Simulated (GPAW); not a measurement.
Here is a GPAW 26.7.0 calculation.

File run.py:

```python
from ase.dft.bandgap import bandgap
from ase.io import read, write
from ase.units import GPa
from gpaw import GPAW, PW

atoms = read('POSCAR')
atoms.set_initial_magnetic_moments([0.0, 3.0, 3.0, 3.0, 0.0])

calc = GPAW(mode=PW(800),
            xc='LDA',
            kpts={'size': (5, 5, 5), 'gamma': True},
            occupations={'name': 'fermi-dirac', 'width': 0.05},
            nbands=37,
            convergence={'density': 1e-05, 'energy': 1e-05},
            maxiter=150,
            txt='gpaw.txt')
atoms.calc = calc
energy = atoms.get_potential_energy()
forces = atoms.get_forces()
stress = atoms.get_stress()
calc.write('gs.gpw')
write('result.traj', atoms)
print(f'Energy: {energy:.6f} eV')
print('Forces (eV/A):')
print(forces.round(4))
print('Stress (GPa):', (stress / GPa).round(3))
print('Moments:', calc.get_magnetic_moments().round(3))
print('Fermi level:', round(calc.get_fermi_level(), 4), 'eV')
print(f'Gap: {bandgap(calc)[0]:.4f} eV, direct: {bandgap(calc, direct=True)[0]:.4f} eV')
```

POSCAR

```
Cr3SnN
1.0
    3.9368860000      0.0000000000      0.0000000000
    0.0000000000      3.9368860000      0.0000000000
    0.0000000000      0.0000000000      3.9368860000
Sn Cr N
1 3 1
Direct
    0.0000000000      0.0000000000      0.0000000000
    0.5000000000      0.5000000000      0.0000000000
    0.0000000000      0.5000000000      0.5000000000
    0.5000000000      0.0000000000      0.5000000000
    0.5000000000      0.5000000000      0.5000000000
```

Potentials or basis: the program's PAW data sets (release 1.2.1) made for this functional, pw.

The run is started by

```console
$ OMP_NUM_THREADS=1 python run.py
```

(1) What does it give for the net moment?

(2) Estimate the site moments.

(3) Predict the pressure.

Results:

(1) 0.99 μB per cell.

(2) Sn -0.02; Cr +0.32; N -0.02 μB.

(3) -16.5 GPa.

Run time: the LDA single point behind this (5 atoms in its input) took 69 s of wall time on one thread of Arm Neoverse V2. The host was shared with other jobs.
